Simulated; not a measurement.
# Fe (Im-3m): from the listed cell to zero pressure

Aim: the volume at which the pressure of Fe (Im-3m) vanishes. Whether the element takes this structure at low temperature is a separate question.

The COD entry's cell or inner coordinates are ideal or old and differ from later refinements, so a difference from it is no clean test against experiment.

Computed with an electronic-structure code (DFT PBE, scalar-relativistic, plane waves, PAW, unless a step's input says otherwise).

3 further runs of the same task are left out: 3 set aside as unsound or not needed.

## (1) The starting structure

Symmetry: Im-3m, No. 229, cubic system. The conventional cell has a = 2.886 Å, b = 2.886 Å, c = 2.886 Å, α = 90.00°, β = 90.00°, γ = 90.00°. Fe (site symmetry m-3m) has 8 Fe at 2.50 Å as nearest neighbours.

As a file:

```
Fe
1.0
    -1.44300    1.44300    1.44300
     1.44300   -1.44300    1.44300
     1.44300    1.44300   -1.44300
Fe
1
Direct
  0.00000 0.00000 0.00000
```

Starting moments: Fe 2.50 μB.

## (2) First run, at the start cell

The input, input.yaml:

```yaml
crystal:
  lattice:
    - [-1.443, 1.443, 1.443]
    - [1.443, -1.443, 1.443]
    - [1.443, 1.443, -1.443]
  atoms:
    - { symbol: Fe, position: [0.0, 0.0, 0.0], spin: 2.5 }
basis:
  ecutwfc: 420
  ecutrho_ratio: 4
kpoints:
  mp_grid: { grid: [22, 22, 22] }
hamiltonian:
  xc: pbe
scf:
  occupations: { method: gaussian, width: 0.05 }
output:
  forces: true
  stress: true
  eigenvalues: true
  populations: true
magnetization:
  spin_polarized: true
```

Started as:

```console
$ dft run input.yaml --threads 2 --pin off --max-ram 5120MiB --backend cpu --events-out ev --progress --plain --runs-dir out
```

What it wrote (excerpt; [...] marks lines left out):

```text
Warning: RAYON_NUM_THREADS=2 ignored (pool sized by the plan → 2); use --threads N
[...]
Pseudopotentials: kind: paw
Pseudopotential: Fe, paw, valence charge 16, recommended cutoff 420 eV (normal), Fe.paw
Functional definition: PBE
[...]
Crystal: 1 atoms, lattice volume = 12.019 Å³
Basis set: ecut = 420 eV, 225 PW (Γ), exchange–correlation on 36×36×36 points (8 copies of the dense FFT grid, shifted against one another)
Bands: 14, of which v1, the nominal top of the filled ones, is band 8 counted from 1 (7 counted from 0)
Symmetry: 48 space group operations
Space group: Im-3m (ITA 229), of the structure as read, at distance tolerance 2.3e-5 Å
Magnetic group: BNS 229.140 (UNI 1642), of the structure as read, at distance tolerance 2.3e-5 Å
k-points: 328 of 10648
[...]
Starting moments: Σ|m| = 2.5 μB on 1 of 1 site
[...]
SCF iter   1: F=—  HF=-4480.515981 eV  |F-HF|=—  |Δ(HF+E_count)|=         —  Δρ=7.15e-2 (↑7.05e-2 ↓7.15e-2)  dr2=1.44e0  dr2_m=6.76e-2  M=2.157 μB ∫|m|=2.196 μB  β_m=0.30  ethr=3.10e-3  ⟨swp⟩=4.6  Hψ=43737  notcnv=0
[...]
SCF iter  11: F=-4480.463678 eV  HF=-4480.463678 eV  |F-HF|=5.57e-10  |Δ(HF+E_count)|=  3.37e-10  Δρ=2.15e-6 (↑2.15e-6 ↓7.37e-7)  dr2=6.90e-10  dr2_m=7.21e-11  M=2.261 μB ∫|m|=2.391 μB  ethr=6.56e-11  ⟨swp⟩=5.3  Hψ=34543  notcnv=0
[...]
SCF converged after 11 iterations
Magnetization: 2.2608 μB (9.1304 up, 6.8696 down)
Absolute magnetization: 2.3908 μB (∫|ρ↑−ρ↓|, with the PAW one-centre terms)
Spin contamination: 0.0420 ħ² per cell (⟨S²⟩ above its minimum at these occupations)
Per-site moments (μB) at R_I (Å): [(2.3164754672365055, 1.0309815925702797)]
Free energy (F): -4480.463678 eV
[...]
E sigma→0 (E₀):  -4480.462951 eV
Entropy (-TS):   -0.001455 eV (-1.455 meV/atom)
Fermi energy:    17.249397 eV
[...]
--- Forces (eV/Å), atoms counted from 1 ---
  atom   1  Fe    -0.00000000     0.00000000    -0.00000000
[...]
--- Stress (GPa, compression-positive) ---
       -9.600496      -0.000000      -0.000000
       -0.000000      -9.600496      -0.000000
        0.000000       0.000000      -9.600496
  P = ⅓ Tr σ = -9.6005 GPa (-96.005 kbar)
--- Band table (eV; the first three rows and the last of 656) ---
  k-point 0 ↑: bands = ["-70.7491", "-36.5854", "-36.5854", "-36.5854", "9.0836", "15.0787", "15.0787", "15.0787", "16.1931", "16.1931", "41.1614", "41.1614", "41.1614", "46.2445"]
[...]
--- Löwdin populations: 1 site ---
  site symbol       q [e]    m [muB]
     0     Fe     15.7756     2.3349
  spilling = 0.014023 (of n_electrons = 16.000000)
```

It took 6.7 s on 2 threads of Arm Neoverse V1, shared host; peak memory 0.38 GiB.

In short: volume 12.019 Å³/atom, pressure -9.60 GPa, no gap, moments in the atoms' spheres Fe 2.32 μB.

## (3) Volume adjusted, run 2

input.yaml, as its differences from that of step 2:

```diff
@@ -2,7 +2,7 @@
   lattice:
-    - [-1.443, 1.443, 1.443]
-    - [1.443, -1.443, 1.443]
-    - [1.443, 1.443, -1.443]
+    - [-1.4115332175, 1.4115332175, 1.4115332175]
+    - [1.4115332175, -1.4115332175, 1.4115332175]
+    - [1.4115332175, 1.4115332175, -1.4115332175]
   atoms:
-    - { symbol: Fe, position: [0.0, 0.0, 0.0], spin: 2.5 }
+    - { symbol: Fe, position: [0.0, 0.0, 0.0], spin: 2.55 }
 basis:
```

Started as:

```console
$ dft run input.yaml --threads 2 --pin off --max-ram 5120MiB --backend cpu --events-out ev --progress --plain --runs-dir out
```

What it wrote (excerpt; [...] marks lines left out):

```text
Warning: RAYON_NUM_THREADS=2 ignored (pool sized by the plan → 2); use --threads N
[...]
Pseudopotentials: kind: paw
Pseudopotential: Fe, paw, valence charge 16, recommended cutoff 420 eV (normal), Fe.paw
Functional definition: PBE
[...]
Crystal: 1 atoms, lattice volume = 11.250 Å³
Basis set: ecut = 420 eV, 225 PW (Γ), exchange–correlation on 36×36×36 points (8 copies of the dense FFT grid, shifted against one another)
Bands: 14, of which v1, the nominal top of the filled ones, is band 8 counted from 1 (7 counted from 0)
Symmetry: 48 space group operations
Space group: Im-3m (ITA 229), of the structure as read, at distance tolerance 2.2e-5 Å
Magnetic group: BNS 229.140 (UNI 1642), of the structure as read, at distance tolerance 2.2e-5 Å
k-points: 328 of 10648
[...]
Starting moments: Σ|m| = 2.55 μB on 1 of 1 site
[...]
Absolute magnetization: 2.2621 μB (∫|ρ↑−ρ↓|, with the PAW one-centre terms)
Spin contamination: 0.0355 ħ² per cell (⟨S²⟩ above its minimum at these occupations)
Per-site moments (μB) at R_I (Å): [(2.194364854283796, 1.008499490328483)]
Free energy (F): -4480.485371 eV
[...]
E sigma→0 (E₀):  -4480.484885 eV
Entropy (-TS):   -0.000972 eV (-0.972 meV/atom)
Fermi energy:    18.753846 eV
[...]
--- Forces (eV/Å), atoms counted from 1 ---
  atom   1  Fe    -0.00000000     0.00000000     0.00000000
[...]
--- Stress (GPa, compression-positive) ---
        1.664220      -0.000000      -0.000000
       -0.000000       1.664220       0.000000
        0.000000      -0.000000       1.664220
  P = ⅓ Tr σ = 1.6642 GPa (16.642 kbar)
--- Band table (eV; the first three rows and the last of 656) ---
  k-point 0 ↑: bands = ["-69.3265", "-35.1114", "-35.1114", "-35.1114", "10.1714", "16.4482", "16.4482", "16.4482", "17.6777", "17.6777", "43.2066", "43.2066", "43.2066", "48.7470"]
[...]
--- Löwdin populations: 1 site ---
  site symbol       q [e]    m [muB]
     0     Fe     15.7795     2.2177
  spilling = 0.013779 (of n_electrons = 16.000000)
```

Run time: 6.1 s. Hardware: 2 threads of Arm Neoverse V1, shared host; peak memory 0.37 GiB.

In short: volume 11.250 Å³/atom, pressure 1.66 GPa, a metal on this mesh, moments in the atoms' spheres Fe 2.19 μB.

## (4) A new volume, run 3

The input, input.yaml:

```yaml
crystal:
  lattice:
    - [-1.4155932731, 1.4155932731, 1.4155932731]
    - [1.4155932731, -1.4155932731, 1.4155932731]
    - [1.4155932731, 1.4155932731, -1.4155932731]
  atoms:
    - { symbol: Fe, position: [0.0, 0.0, 0.0], spin: 2.41 }
basis:
  ecutwfc: 420
  ecutrho_ratio: 4
kpoints:
  mp_grid: { grid: [22, 22, 22] }
hamiltonian:
  xc: pbe
scf:
  occupations: { method: gaussian, width: 0.05 }
output:
  forces: true
  stress: true
  eigenvalues: true
  populations: true
magnetization:
  spin_polarized: true
```

Started as:

```console
$ dft run input.yaml --threads 2 --pin off --max-ram 5120MiB --backend cpu --events-out ev --progress --plain --runs-dir out
```

What it wrote (excerpt; [...] marks lines left out):

```text
Warning: RAYON_NUM_THREADS=2 ignored (pool sized by the plan → 2); use --threads N
[...]
Pseudopotentials: kind: paw
Pseudopotential: Fe, paw, valence charge 16, recommended cutoff 420 eV (normal), Fe.paw
Functional definition: PBE
[...]
Crystal: 1 atoms, lattice volume = 11.347 Å³
Basis set: ecut = 420 eV, 225 PW (Γ), exchange–correlation on 36×36×36 points (8 copies of the dense FFT grid, shifted against one another)
Bands: 14, of which v1, the nominal top of the filled ones, is band 8 counted from 1 (7 counted from 0)
Symmetry: 48 space group operations
Space group: Im-3m (ITA 229), of the structure as read, at distance tolerance 2.2e-5 Å
Magnetic group: BNS 229.140 (UNI 1642), of the structure as read, at distance tolerance 2.2e-5 Å
k-points: 328 of 10648
[...]
Starting moments: Σ|m| = 2.41 μB on 1 of 1 site
[...]
Absolute magnetization: 2.2732 μB (∫|ρ↑−ρ↓|, with the PAW one-centre terms)
Spin contamination: 0.0362 ħ² per cell (⟨S²⟩ above its minimum at these occupations)
Per-site moments (μB) at R_I (Å): [(2.20476247896379, 1.0114002821430443)]
Free energy (F): -4480.485827 eV
[...]
E sigma→0 (E₀):  -4480.485332 eV
Entropy (-TS):   -0.000990 eV (-0.990 meV/atom)
Fermi energy:    18.551290 eV
[...]
--- Forces (eV/Å), atoms counted from 1 ---
  atom   1  Fe    -0.00000000    -0.00000000    -0.00000000
[...]
--- Stress (GPa, compression-positive) ---
       -0.144204       0.000000      -0.000000
        0.000000      -0.144204       0.000000
       -0.000000      -0.000000      -0.144204
  P = ⅓ Tr σ = -0.1442 GPa (-1.442 kbar)
--- Band table (eV; the first three rows and the last of 656) ---
  k-point 0 ↑: bands = ["-69.5160", "-35.3082", "-35.3082", "-35.3082", "10.0250", "16.2668", "16.2668", "16.2668", "17.4785", "17.4785", "42.9352", "42.9352", "42.9352", "48.4133"]
[...]
--- Löwdin populations: 1 site ---
  site symbol       q [e]    m [muB]
     0     Fe     15.7789     2.2274
  spilling = 0.013816 (of n_electrons = 16.000000)
```

Run time: 6 s. Hardware: 2 threads of Arm Neoverse V1, shared host; peak memory 0.37 GiB.

In short: volume 11.347 Å³/atom, pressure -0.14 GPa, no gap, moments in the atoms' spheres Fe 2.20 μB.

## (5) The runs together

```
run  functional  volume (Å³/atom)  pressure (GPa)  energy from the first of its functional (meV/atom)    k mesh
  1         PBE            12.019           -9.60                                                 0.0  22×22×22
  2         PBE            11.250            1.66                                               -21.9  22×22×22
  3         PBE            11.347           -0.14                                               -22.4  22×22×22
```

## (6) Summary of results

| quantity | value |
| --- | --- |
| volume | 11.347 Å³/atom |
| pressure | -0.14 GPa |
| conventional cell | a = 2.831 Å, b = 2.831 Å, c = 2.831 Å, α = 90.00°, β = 90.00°, γ = 90.00° |
| gap on the mesh | none (metal) |
| moments in the spheres | Fe 2.20 μB |

**Reading.** The volume went from 12.02 to 11.35 Å³/atom (-5.6 %), where 0.14 GPa is left. Only the order of the starting moments is followed; others weren't tried in this session.
